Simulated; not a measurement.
**HgH4Pb: one candidate of a structure search**

Aim: relax a trial structure of HgH4Pb and see where it ends.

Computed with an electronic-structure code (DFT PBE, scalar-relativistic, plane waves, PAW, unless a step's input says otherwise).

2 further runs of the same task are left out: 1 that didn't finish, 1 set aside as unsound or not needed.

## (1) The structure to begin with

Symmetry: F-43m, No. 216, cubic system. Conventional cell: a = 6.952 Å, b = 6.952 Å, c = 6.952 Å, α = 90.00°, β = 90.00°, γ = 90.00°. Hg (site symmetry -43m) has 12 H at 2.88 Å and 4 Pb at 3.01 Å as nearest neighbours. Around H (site symmetry 3m) lie 6 H at 2.45 to 2.47 Å and 3 Pb at 2.88 Å and 3 Hg at 2.88 Å. Pb (site symmetry -43m) is surrounded by 12 H at 2.88 Å and 4 Hg at 3.01 Å.

Structure file:

```
Hg H Pb
1.0
     0.00000    3.47623    3.47623
     3.47623    0.00000    3.47623
     3.47623    3.47623    0.00000
Hg H Pb
1 4 1
Direct
  0.25000 0.25000 0.25000
  0.12392 0.62536 0.62536
  0.62536 0.12392 0.62536
  0.62536 0.62536 0.12392
  0.62536 0.62536 0.62536
  0.00000 0.00000 0.00000
```

Recipe of the guess: species swapped into a database cell of HoInCo4 (F-43m, No. 216), with Hg on the Ho sites, Pb on the In sites and H on the Co sites. Lengths come from tabulated atomic sizes and are only a guess.

## (2) Probe: one point on a coarse mesh

File input.yaml:

```yaml
crystal:
  lattice:
    - [0.0, 3.47623034, 3.47623034]
    - [3.47623034, 0.0, 3.47623034]
    - [3.47623034, 3.47623034, 0.0]
  atoms:
    - { symbol: Hg, position: [0.25, 0.25, 0.25] }
    - { symbol: H, position: [0.12391996, 0.62536001, 0.62536001] }
    - { symbol: H, position: [0.62536001, 0.12391996, 0.62536001] }
    - { symbol: H, position: [0.62536001, 0.62536001, 0.12391996] }
    - { symbol: H, position: [0.62536001, 0.62536001, 0.62536001] }
    - { symbol: Pb, position: [0.0, 0.0, 0.0] }
basis:
  ecutwfc: 420
kpoints:
  mp_grid: { grid: [4, 4, 4] }
hamiltonian:
  xc: pbe
scf:
  occupations: { method: gaussian, width: 0.1 }
  lower_state_search: "off"
output:
  forces: true
  stress: true
  eigenvalues: true
```

Launch:

```
$ dft run input.yaml --threads 1 --pin off --max-ram 2048MiB --backend cpu --events-out ev --progress --plain --runs-dir out
```

The program printed (excerpt; [...] marks lines left out):

```text
[...]
SCF converged after 7 iterations
Free energy (F): -25776.689881 eV
[...]
E sigma→0 (E₀):  -25776.680293 eV
Entropy (-TS):   -0.019177 eV (-3.196 meV/atom)
Fermi energy:    7.049901 eV
[...]
--- Forces (eV/Å), atoms counted from 1 ---
  atom   1  Hg     0.00000000     0.00000000    -0.00000000
  atom   2  H      0.05972305    -0.05972305    -0.05972305
  atom   3  H     -0.05972305     0.05972305    -0.05972305
  atom   4  H     -0.05972305    -0.05972305     0.05972305
  atom   5  H      0.05972305     0.05972305     0.05972305
  atom   6  Pb     0.00000000    -0.00000000    -0.00000000
[...]
--- Stress (GPa, compression-positive) ---
       -4.292088       0.000000       0.000000
        0.000000      -4.292088       0.000000
       -0.000000       0.000000      -4.292088
  P = ⅓ Tr σ = -4.2921 GPa (-42.921 kbar)
--- Band table (eV; the first three rows and the last of 8) ---
  k-point 0: bands = ["-107.6619", "-56.1140", "-56.1140", "-56.1140", "-9.8666", "-9.8666", "-9.8666", "-9.8294", "-9.8294", "-2.9010", "0.2238", "0.2238", "0.2238", "0.4856", "0.4856", "4.5489", "7.0334", "7.0334", "7.0334", "7.6276", "9.3705", "9.3705", "9.3705", "11.2320", "11.2320"]
[...]
```

Wall time 1.7 s (1 thread of Intel Xeon Platinum 8375C at 2.90GHz (Ice Lake), shared host); peak memory 0.4 GiB.

From the probe: pressure -4.3 GPa, largest force 0.10 eV/Å, gap on this mesh none (metal). A guess like this is first relaxed loosely on the coarse mesh.

## (3) Coarse relaxation

input.yaml, as its differences from that of step 2:

```diff
@@ -25 +25,6 @@
   eigenvalues: true
+relax:
+  adjacent_minimum: "off"
+  f_tol: 0.04
+  max_steps: 70
+  cell: { stress_tol: 0.4 }
```

Launch:

```
$ dft run input.yaml --threads 1 --pin off --max-ram 2048MiB --backend cpu --events-out ev --progress --plain --runs-dir out
```

The program printed:

```text
Warning: RAYON_NUM_THREADS=1 ignored (pool sized by the plan → 1); use --threads N
Engine: dft, x86_64-unknown-linux-gnu
Pseudopotentials: kind: paw
Pseudopotential: Hg, paw, valence charge 20, recommended cutoff 420 eV (normal), Hg.paw
Pseudopotential: H, paw, valence charge 1, recommended cutoff 420 eV (normal), H.paw
Pseudopotential: Pb, paw, valence charge 14, recommended cutoff 420 eV (normal), Pb.paw
Functional definition: PBE
  parameter kappa = 0.804
  parameter beta = 0.06672455060314922
  exchange = pbe_x(kappa = kappa, mu = beta*pi^2/3)
  correlation = pbe_c(beta = beta)
Crystal: 6 atoms, lattice volume = 84.015 Å³
Basis set: ecut = 420 eV, 1639 PW (Γ), exchange–correlation on 72×72×72 points (8 copies of the dense FFT grid, shifted against one another)
Bands: 25, of which v1, the nominal top of the filled ones, is band 19 counted from 1 (18 counted from 0)
Symmetry: 24 space group operations
Space group: F-43m (ITA 216), of the structure as read, at distance tolerance 4.4e-5 Å
k-points: 8 of 64 (time reversal used)
Non-local potential: Hg, projectors of the file, l = 0: 3, l = 1: 2, l = 2: 2, l = 3: 1
Non-local potential: H, projectors of the file, l = 0: 2, l = 1: 1
Non-local potential: Pb, projectors of the file, l = 0: 2, l = 1: 2, l = 2: 2, l = 3: 2
PAW form: soft (Blöchl's): semilocal exchange-correlation on the pseudo side does not see the compensation charge
PAW one-centre angular grid: Hg, 590 points (default); XC on 64 Gauss nodes
PAW one-centre angular grid: H, 110 points (default); XC on 64 Gauss nodes
PAW one-centre angular grid: Pb, 590 points (default); XC on 64 Gauss nodes
Initial density: superposition of atomic densities (neutral atoms: chi_scale 0, normalization atom), corrected by the library's trained network
Initial wavefunctions: pseudopotential atomic-orbital guess
Functional: x = pbe(κ = 0.804, μ = 0.2195149727645171), c = pbe(β = 0.06672455060314922)
SCF iter   1: F=—  HF=-25776.688591 eV  |F-HF|=—  |Δ(HF+E_count)|=         —  Δρ=2.82e-3  dr2=1.02e-2  ethr=1.77e-3  ⟨swp⟩=6.5  Hψ=896  notcnv=0
preconditioner: auto → Kerker (q_TF=auto, 2.390 Å⁻¹)  [metal: Δε(μ)=0.057 eV  Ē_g=12.909 eV  σ=0.100 eV  W_gap=0.31  n_scr=14 (ndim 8)  ℏωp=22.2 eV  f_vac=0.000  D(μ)=3.82/eV (n_scr^D=26)]
SCF iter   2: F=—  HF=-25776.690077 eV  |F-HF|=—  |Δ(HF+E_count)|=   1.49e-3  Δρ=1.66e-3  dr2=3.74e-3  ethr=2.68e-5  ⟨swp⟩=1.9  Hψ=276  notcnv=0  defer=1
SCF iter   3: F=—  HF=-25776.689876 eV  |F-HF|=—  |Δ(HF+E_count)|=   2.01e-4  Δρ=2.45e-4  dr2=8.82e-5  ethr=9.85e-6  ⟨swp⟩=1.9  Hψ=204  notcnv=0  defer=1
SCF iter   4: F=—  HF=-25776.689881 eV  |F-HF|=—  |Δ(HF+E_count)|=   5.17e-6  Δρ=8.91e-5  dr2=7.32e-6  ethr=2.32e-7  ⟨swp⟩=2.6  Hψ=308  notcnv=0  defer=1
SCF iter   5: F=—  HF=-25776.689881 eV  |F-HF|=—  |Δ(HF+E_count)|=   4.08e-8  Δρ=2.85e-5  dr2=6.82e-7  ethr=1.93e-8  ⟨swp⟩=2.1  Hψ=248  notcnv=0  defer=1
SCF iter   6: F=—  HF=-25776.689881 eV  |F-HF|=—  |Δ(HF+E_count)|=   4.45e-8  Δρ=1.11e-5  dr2=1.56e-7  ethr=2.63e-10  ⟨swp⟩=9.1  Hψ=1000  notcnv=0
SCF iter   7: F=-25776.689881 eV  HF=-25776.689881 eV  |F-HF|=1.01e-8  |Δ(HF+E_count)|=   2.29e-8  Δρ=2.77e-6  dr2=1.62e-8  ethr=2.63e-10  ⟨swp⟩=4.0  Hψ=587  notcnv=0
SCF 1 converged in 7 iterations: F = -25776.689881 eV  dr2 = 1.62e-8
relax step   1: F+E_penalty+E_count = -25776.68988113 eV  Δ(F+E_penalty+E_count) = +0.000e0 eV  max|allowed force component| = 5.972e-2 eV/Å  Δτ_max = 0.0000 Å  P = -4.292 GPa  Ω = 84.015 Å³  (7 SCF iters, dr2 threshold 1.00e-7 eV, accepted)
Crystal: 6 atoms, lattice volume = 72.317 Å³
Basis set: ecut = 420 eV, 1411 PW (Γ), exchange–correlation on 72×72×72 points (8 copies of the dense FFT grid, shifted against one another)
Initial density: handed on by an earlier stage of this run
Initial wavefunctions: those handed on with the density
iter 1 solved again at ethr=1.96e-4 eV; its pass at ethr=3.10e-3 eV (dr2=7.45e-2 eV) is discarded
SCF iter   1: F=—  HF=-25776.843004 eV  |F-HF|=—  |Δ(HF+E_count)|=         —  Δρ=7.75e-3  dr2=7.42e-2  ethr=1.96e-4  ⟨swp⟩=1.2  Hψ=1188  notcnv=0
preconditioner: auto → none  [insulator: Δε(μ)=0.226 eV  Ē_g=13.569 eV  σ=0.100 eV  W_gap=0.69  n_scr=14 (ndim 8)  ℏωp=23.9 eV  f_vac=0.000  D(μ)=1.74/eV (n_scr^D=14)  ε∞_Penn≈4.1]
SCF iter   2: F=—  HF=-25776.822891 eV  |F-HF|=—  |Δ(HF+E_count)|=   2.01e-2  Δρ=2.26e-3  dr2=2.92e-3  ethr=1.95e-4  ⟨swp⟩=2.0  Hψ=278  notcnv=0
SCF iter   3: F=—  HF=-25776.822367 eV  |F-HF|=—  |Δ(HF+E_count)|=   5.24e-4  Δρ=8.44e-4  dr2=3.62e-4  ethr=7.69e-6  ⟨swp⟩=2.0  Hψ=408  notcnv=0
SCF iter   4: F=—  HF=-25776.822379 eV  |F-HF|=—  |Δ(HF+E_count)|=   1.14e-5  Δρ=2.05e-4  dr2=1.79e-5  ethr=9.52e-7  ⟨swp⟩=1.4  Hψ=195  notcnv=0
iter 5 did not close the SCF: its close was put off for the readings that it lacked (scf_convergence_deferred on its scf_iter line)
SCF iter   5: F=-25776.822386 eV  HF=-25776.822386 eV  |F-HF|=1.97e-7  |Δ(HF+E_count)|=   7.64e-6  Δρ=2.12e-5  dr2=1.28e-7  ethr=4.72e-8  ⟨swp⟩=2.1  Hψ=222  notcnv=0
SCF iter   6: F=-25776.822386 eV  HF=-25776.822386 eV  |F-HF|=7.06e-9  |Δ(HF+E_count)|=   2.65e-7  Δρ=4.78e-6  dr2=1.30e-8  ethr=3.38e-10  ⟨swp⟩=6.6  Hψ=940  notcnv=0
SCF 2 converged in 6 iterations: F = -25776.822386 eV  dr2 = 1.30e-8
relax step   2: F+E_penalty+E_count = -25776.82238646 eV  Δ(F+E_penalty+E_count) = -1.325e-1 eV  max|allowed force component| = 8.861e-2 eV/Å  Δτ_max = 0.0380 Å  P = +2.430 GPa  Ω = 72.317 Å³  energy of the carried Pulay correction = +7.865e-3 eV  (6 SCF iters, dr2 threshold 6.00e-7 eV, accepted)
Crystal: 6 atoms, lattice volume = 75.384 Å³
Basis set: ecut = 420 eV, 1459 PW (Γ), exchange–correlation on 72×72×72 points (8 copies of the dense FFT grid, shifted against one another)
iter 1 solved again at ethr=3.06e-5 eV; its pass at ethr=3.10e-3 eV (dr2=1.16e-2 eV) is discarded
SCF iter   1: F=—  HF=-25776.884543 eV  |F-HF|=—  |Δ(HF+E_count)|=         —  Δρ=3.10e-3  dr2=1.17e-2  ethr=3.06e-5  ⟨swp⟩=1.0  Hψ=1169  notcnv=0
preconditioner: auto → none  [insulator: Δε(μ)=0.232 eV  Ē_g=13.487 eV  σ=0.100 eV  W_gap=0.72  n_scr=14 (ndim 8)  ℏωp=23.4 eV  f_vac=0.000  D(μ)=1.77/eV (n_scr^D=14)  ε∞_Penn≈4.0]
SCF iter   2: F=—  HF=-25776.881458 eV  |F-HF|=—  |Δ(HF+E_count)|=   3.08e-3  Δρ=1.05e-3  dr2=8.41e-4  ethr=3.06e-5  ⟨swp⟩=2.2  Hψ=258  notcnv=0
SCF iter   3: F=—  HF=-25776.881270 eV  |F-HF|=—  |Δ(HF+E_count)|=   1.88e-4  Δρ=3.57e-4  dr2=7.97e-5  ethr=2.21e-6  ⟨swp⟩=2.9  Hψ=332  notcnv=0
SCF iter   4: F=—  HF=-25776.881275 eV  |F-HF|=—  |Δ(HF+E_count)|=   5.29e-6  Δρ=1.02e-4  dr2=4.92e-6  ethr=2.10e-7  ⟨swp⟩=2.4  Hψ=259  notcnv=0
iter 5 did not close the SCF: its close was put off for the readings that it lacked (scf_convergence_deferred on its scf_iter line)
SCF iter   5: F=-25776.881278 eV  HF=-25776.881278 eV  |F-HF|=1.27e-8  |Δ(HF+E_count)|=   2.48e-6  Δρ=1.16e-5  dr2=6.06e-8  ethr=1.29e-8  ⟨swp⟩=2.1  Hψ=248  notcnv=0
SCF iter   6: F=-25776.881278 eV  HF=-25776.881278 eV  |F-HF|=4.30e-9  |Δ(HF+E_count)|=   3.32e-8  Δρ=2.89e-6  dr2=2.60e-9  ethr=1.60e-10  ⟨swp⟩=3.0  Hψ=826  notcnv=0
SCF 3 converged in 6 iterations: F = -25776.881278 eV  dr2 = 2.60e-9
relax step   3: F+E_penalty+E_count = -25776.88127788 eV  Δ(F+E_penalty+E_count) = -5.889e-2 eV  max|allowed force component| = 9.218e-2 eV/Å  Δτ_max = 0.0649 Å  P = -0.012 GPa  Ω = 75.384 Å³  energy of the carried Pulay correction = +5.691e-3 eV  (6 SCF iters, dr2 threshold 6.00e-7 eV, accepted)
[... 11 lines left out ...]
relax step   4: F+E_penalty+E_count = -25777.02022192 eV  Δ(F+E_penalty+E_count) = -1.389e-1 eV  max|allowed force component| = 1.267e-1 eV/Å  Δτ_max = 0.1953 Å  P = -0.494 GPa  Ω = 76.087 Å³  energy of the carried Pulay correction = +5.204e-3 eV  (6 SCF iters, dr2 threshold 5.31e-7 eV, accepted)
[... 11 lines left out ...]
relax step   5: F+E_penalty+E_count = -25777.20144345 eV  Δ(F+E_penalty+E_count) = -1.812e-1 eV  max|allowed force component| = 1.346e-1 eV/Å  Δτ_max = 0.1951 Å  P = +0.173 GPa  Ω = 76.143 Å³  energy of the carried Pulay correction = +5.166e-3 eV  (7 SCF iters, dr2 threshold 6.00e-7 eV, accepted)
[... 11 lines left out ...]
relax step   6: F+E_penalty+E_count = -25777.18907098 eV  Δ(F+E_penalty+E_count) = +1.237e-2 eV  max|allowed force component| = 2.962e-1 eV/Å  Δτ_max = 0.1956 Å  P = +1.506 GPa  Ω = 76.841 Å³  energy of the carried Pulay correction = +4.687e-3 eV  (6 SCF iters, dr2 threshold 6.00e-7 eV, rejected (line search))
[... 13 lines left out ...]
relax step   7: F+E_penalty+E_count = -25777.24957133 eV  Δ(F+E_penalty+E_count) = -4.813e-2 eV  max|allowed force component| = 8.252e-2 eV/Å  Δτ_max = 0.0640 Å  P = -0.091 GPa  Ω = 77.089 Å³  energy of the carried Pulay correction = +4.518e-3 eV  (8 SCF iters, accepted)
[... 9 lines left out ...]
relax step   8: F+E_penalty+E_count = -25777.26360848 eV  Δ(F+E_penalty+E_count) = -1.404e-2 eV  max|allowed force component| = 1.122e-2 eV/Å  Δτ_max = 0.0436 Å  P = -0.051 GPa  Ω = 77.555 Å³  energy of the carried Pulay correction = +4.202e-3 eV  (5 SCF iters, dr2 threshold 4.26e-7 eV, accepted)
Basis set: ecut = 420 eV, 1459 PW (Γ), exchange–correlation on 64×64×64 points (8 copies of the dense FFT grid, shifted against one another)
Initial wavefunctions: pseudopotential atomic-orbital guess (no wavefunctions were taken with the density)
iter 1 solved again at ethr=1.16e-7 eV; its pass at ethr=3.10e-3 eV (dr2=4.42e-5 eV) is discarded
SCF iter   1: F=—  HF=-25777.259222 eV  |F-HF|=—  |Δ(HF+E_count)|=         —  Δρ=2.18e-4  dr2=6.47e-6  ethr=1.16e-7  ⟨swp⟩=3.5  Hψ=1439  notcnv=0
preconditioner: auto → LDOS  [metal: Δε(μ)=0.100 eV  Ē_g=13.404 eV  σ=0.100 eV  W_gap=0.48  n_scr=14 (ndim 8)  ℏωp=23.1 eV  f_vac=0.021  D(μ)=1.30/eV (n_scr^D=8)  β→1.0]
SCF iter   2: F=—  HF=-25777.259235 eV  |F-HF|=—  |Δ(HF+E_count)|=   1.30e-5  Δρ=4.97e-5  dr2=1.49e-6  ethr=1.70e-8  ⟨swp⟩=2.0  Hψ=354  notcnv=0
SCF iter   3: F=—  HF=-25777.259233 eV  |F-HF|=—  |Δ(HF+E_count)|=   1.55e-6  Δρ=2.00e-5  dr2=2.68e-7  ethr=3.92e-9  ⟨swp⟩=2.2  Hψ=346  notcnv=0
SCF iter   4: F=—  HF=-25777.259233 eV  |F-HF|=—  |Δ(HF+E_count)|=   4.75e-8  Δρ=5.29e-6  dr2=1.80e-8  ethr=7.05e-10  ⟨swp⟩=2.6  Hψ=335  notcnv=0
SCF iter   5: F=-25777.259233 eV  HF=-25777.259233 eV  |F-HF|=6.40e-10  |Δ(HF+E_count)|=   1.42e-9  Δρ=1.53e-6  dr2=1.71e-9  ethr=1.01e-11  ⟨swp⟩=6.1  Hψ=833  notcnv=0
SCF 9 converged in 5 iterations: F = -25777.259233 eV  dr2 = 1.71e-9
relax step   9: F+E_penalty+E_count = -25777.25923296 eV  Δ(F+E_penalty+E_count) = +4.376e-3 eV  max|allowed force component| = 1.107e-2 eV/Å  Δτ_max = 0.0000 Å  P = -0.072 GPa  Ω = 77.555 Å³  stress off target by 7.23e-2 GPa  SCF on the basis re-selected at this cell (its energy is not comparable with the rows above)  (5 SCF iters)
basis re-selected at this cell: Δ(F+E_penalty+E_count) = +4.376e-3 eV, ΔP = -0.021 GPa vs the last step (what re-selecting the basis moved, of the pressure what is left beyond the Pulay correction that the steps carried, after the strain that the cell walked since its last selection, with what the two solves' SCF thresholds leave and, on support functions, any second-order correction that the steps lacked; it is no measure of the basis error at this ecutwfc). The dense FFT grid was sized anew with the basis: this SCF ran on 32×32×32 points, the steps before it on 36×36×36, so part of this shift can come from that change (see relax.cell in the input reference). This SCF's stress stands 7.23e-2 GPa from its target on what of the cell is left free (relax.cell.stress_tol is 4.00e-1 GPa) and its largest allowed force component is 1.11e-2 eV/Å (relax.f_tol is 4.00e-2 eV/Å): within both
SCF converged after 5 iterations
Free energy (F): -25777.259233 eV
Harris-Foulkes:  -25777.259233 eV  (|F-HF|=6.40e-10)
Internal energy: -25777.252755 eV  (E = F + TS)
E sigma→0 (E₀):  -25777.255994 eV
Entropy (-TS):   -0.006478 eV (-1.080 meV/atom)
Fermi energy:    8.595909 eV
--- Per-component energies (eV) ---
  E_band       = -574.552572
  E_kinetic    = 939.570999
  E_local      = -4604.633789  (includes V_loc(G=0)·N_el)
  E_nonlocal   = 426.808791
  E_hartree    = 1940.219400
  E_xc         = -473.531423
  E_vxc        = -436.834024  (∫ρ·V_xc dr)
  E_paw        = -20352.538860  (= ΣΔE_a)
  E_vpaw       = -779.899450  (= ΣTr[D̂ρ^β])
  E_aug_tail   = -0.002486  (compensation charges beyond the density's cutoff)
  E_ewald      = -3653.145387
  E_smearing   = -0.006478  (= −TS)
  E_closure    = -0.000000  (closes the sum)
  Σ components = -25777.259233   (vs F -25777.259233, Δ=0.00e0)
--- Forces (eV/Å), atoms counted from 1 ---
  atom   1  Hg     0.00000000     0.00000000     0.00000000
  atom   2  H      0.01106907    -0.01106907    -0.01106907
  atom   3  H     -0.01106907     0.01106907    -0.01106907
  atom   4  H     -0.01106907    -0.01106907     0.01106907
  atom   5  H      0.01106907     0.01106907     0.01106907
  atom   6  Pb     0.00000000    -0.00000000    -0.00000000
  max |Σ_I F_I| component: 2.27e-16 eV/Å
--- Stress (GPa, compression-positive) ---
       -0.072325      -0.000000       0.000000
       -0.000000      -0.072325       0.000000
        0.000000       0.000000      -0.072325
  P = ⅓ Tr σ = -0.0723 GPa (-0.723 kbar)
--- Band table (eV; the first three rows and the last of 8) ---
  k-point 0: bands = ["-106.5517", "-54.9989", "-54.9989", "-54.9989", "-8.4402", "-8.4402", "-8.4402", "-8.3884", "-8.3884", "-2.7999", "1.3191", "1.3191", "1.3191", "1.5911", "1.5911", "2.7298", "8.1906", "8.5147", "8.5147", "8.5147", "10.4571", "10.4571", "10.4571", "13.3944", "13.3944"]
  k-point 1: bands = ["-106.5516", "-54.9990", "-54.9989", "-54.9989", "-8.4464", "-8.4369", "-8.4369", "-8.3865", "-8.3865", "-2.2913", "0.9806", "1.3560", "1.3560", "1.5704", "1.5704", "2.4166", "5.8383", "8.2973", "8.2973", "9.1936", "10.1630", "10.1630", "11.5188", "13.8682", "13.8682"]
  k-point 2: bands = ["-106.5516", "-54.9990", "-54.9989", "-54.9989", "-8.4533", "-8.4336", "-8.4336", "-8.3845", "-8.3845", "-1.4273", "0.2476", "1.3608", "1.3608", "1.5838", "1.5838", "2.0701", "4.6776", "8.2252", "8.2252", "9.4414", "9.6153", "9.6153", "12.7723", "15.1698", "15.1698"]
  k-point 7: bands = ["-106.5516", "-54.9990", "-54.9990", "-54.9990", "-8.4520", "-8.4408", "-8.4254", "-8.3892", "-8.3795", "-0.5839", "-0.4265", "1.4787", "1.5080", "1.5568", "1.9020", "2.3472", "3.4107", "5.2968", "9.1163", "9.2297", "9.2645", "12.0416", "14.6780", "15.3321", "15.7443"]
--- Relaxed structure (8 steps of the walk, 7 accepted, 1 SCFs on fresh bases) ---
  F+E_penalty+E_count = -25777.25923296 eV   max|allowed force component| = 1.107e-2 eV/Å   (the final SCF, on the basis selected at the relaxed cell)
  cell:  # Å, volume = 77.5546 Å³
    - [-4.842620657130429e-34, 3.3847448778608467, 3.3847448778608467]
    - [3.3847448778608467, 7.592001510250388e-33, 3.3847448778608467]
    - [3.3847448778608467, 3.3847448778608467, 4.865978175434459e-33]
  atoms:
    - { symbol: Hg, position: [0.25, 0.25, 0.25] }
    - { symbol: H, position: [-0.025744895248214883, 0.6752482984160718, 0.6752482984160715] }
    - { symbol: H, position: [0.6752482984160717, -0.025744895248214994, 0.6752482984160717] }
    - { symbol: H, position: [0.6752482984160717, 0.6752482984160717, -0.025744895248214994] }
    - { symbol: H, position: [0.6752482984160717, 0.6752482984160717, 0.6752482984160717] }
    - { symbol: Pb, position: [9.651896757223001e-18, 1.1148969712385815e-17, 1.131531115184835e-17] }
```

It took 15 s on 1 thread of Intel Xeon Platinum 8375C at 2.90GHz (Ice Lake), shared host; peak memory 0.43 GiB.

Step by step:

| step | E - E(step 1) (eV/cell) | largest force component (eV/Å) | pressure (GPa) | volume (Å³) |
| --- | --- | --- | --- | --- |
| 1 | 0.0000 | 0.0597 | -4.29 | 84.01 |
| 2 | -0.1325 | 0.0886 | 2.43 | 72.32 |
| 3 | -0.1914 | 0.0922 | -0.01 | 75.38 |
| 4 | -0.3303 | 0.1267 | -0.49 | 76.09 |
| 5 | -0.5116 | 0.1346 | 0.17 | 76.14 |
| 6 | -0.4992 | 0.2962 | 1.51 | 76.84 |
| 7 | -0.5597 | 0.0825 | -0.09 | 77.09 |
| 8 | -0.5737 | 0.0112 | -0.05 | 77.55 |
| 9 | -0.5694 | 0.0111 | -0.07 | 77.55 |

Step 1 is the start. Step 9 repeats the geometry before it on a plane-wave basis chosen anew for that cell, so its energy need not be comparable with the rows above. Step 6 was tried and not accepted.

Lengths and angles in the start's conventional setting:

|  | before | after | change |
| --- | --- | --- | --- |
| a (Å) | 6.952 | 6.769 | -2.6 % |
| b (Å) | 6.952 | 6.769 | -2.6 % |
| c (Å) | 6.952 | 6.769 | -2.6 % |
| volume (Å³/atom) | 14.00 | 12.93 | -7.7 % |
| shortest distance (Å) | 2.451 | 1.431 | -41.6 % |
| space group (0.01 Å) | F-43m | F-43m | same |

Forces and stress were held to the start's 24 operations: a distortion of lower symmetry was not tested.

[end of part 1 of 2]
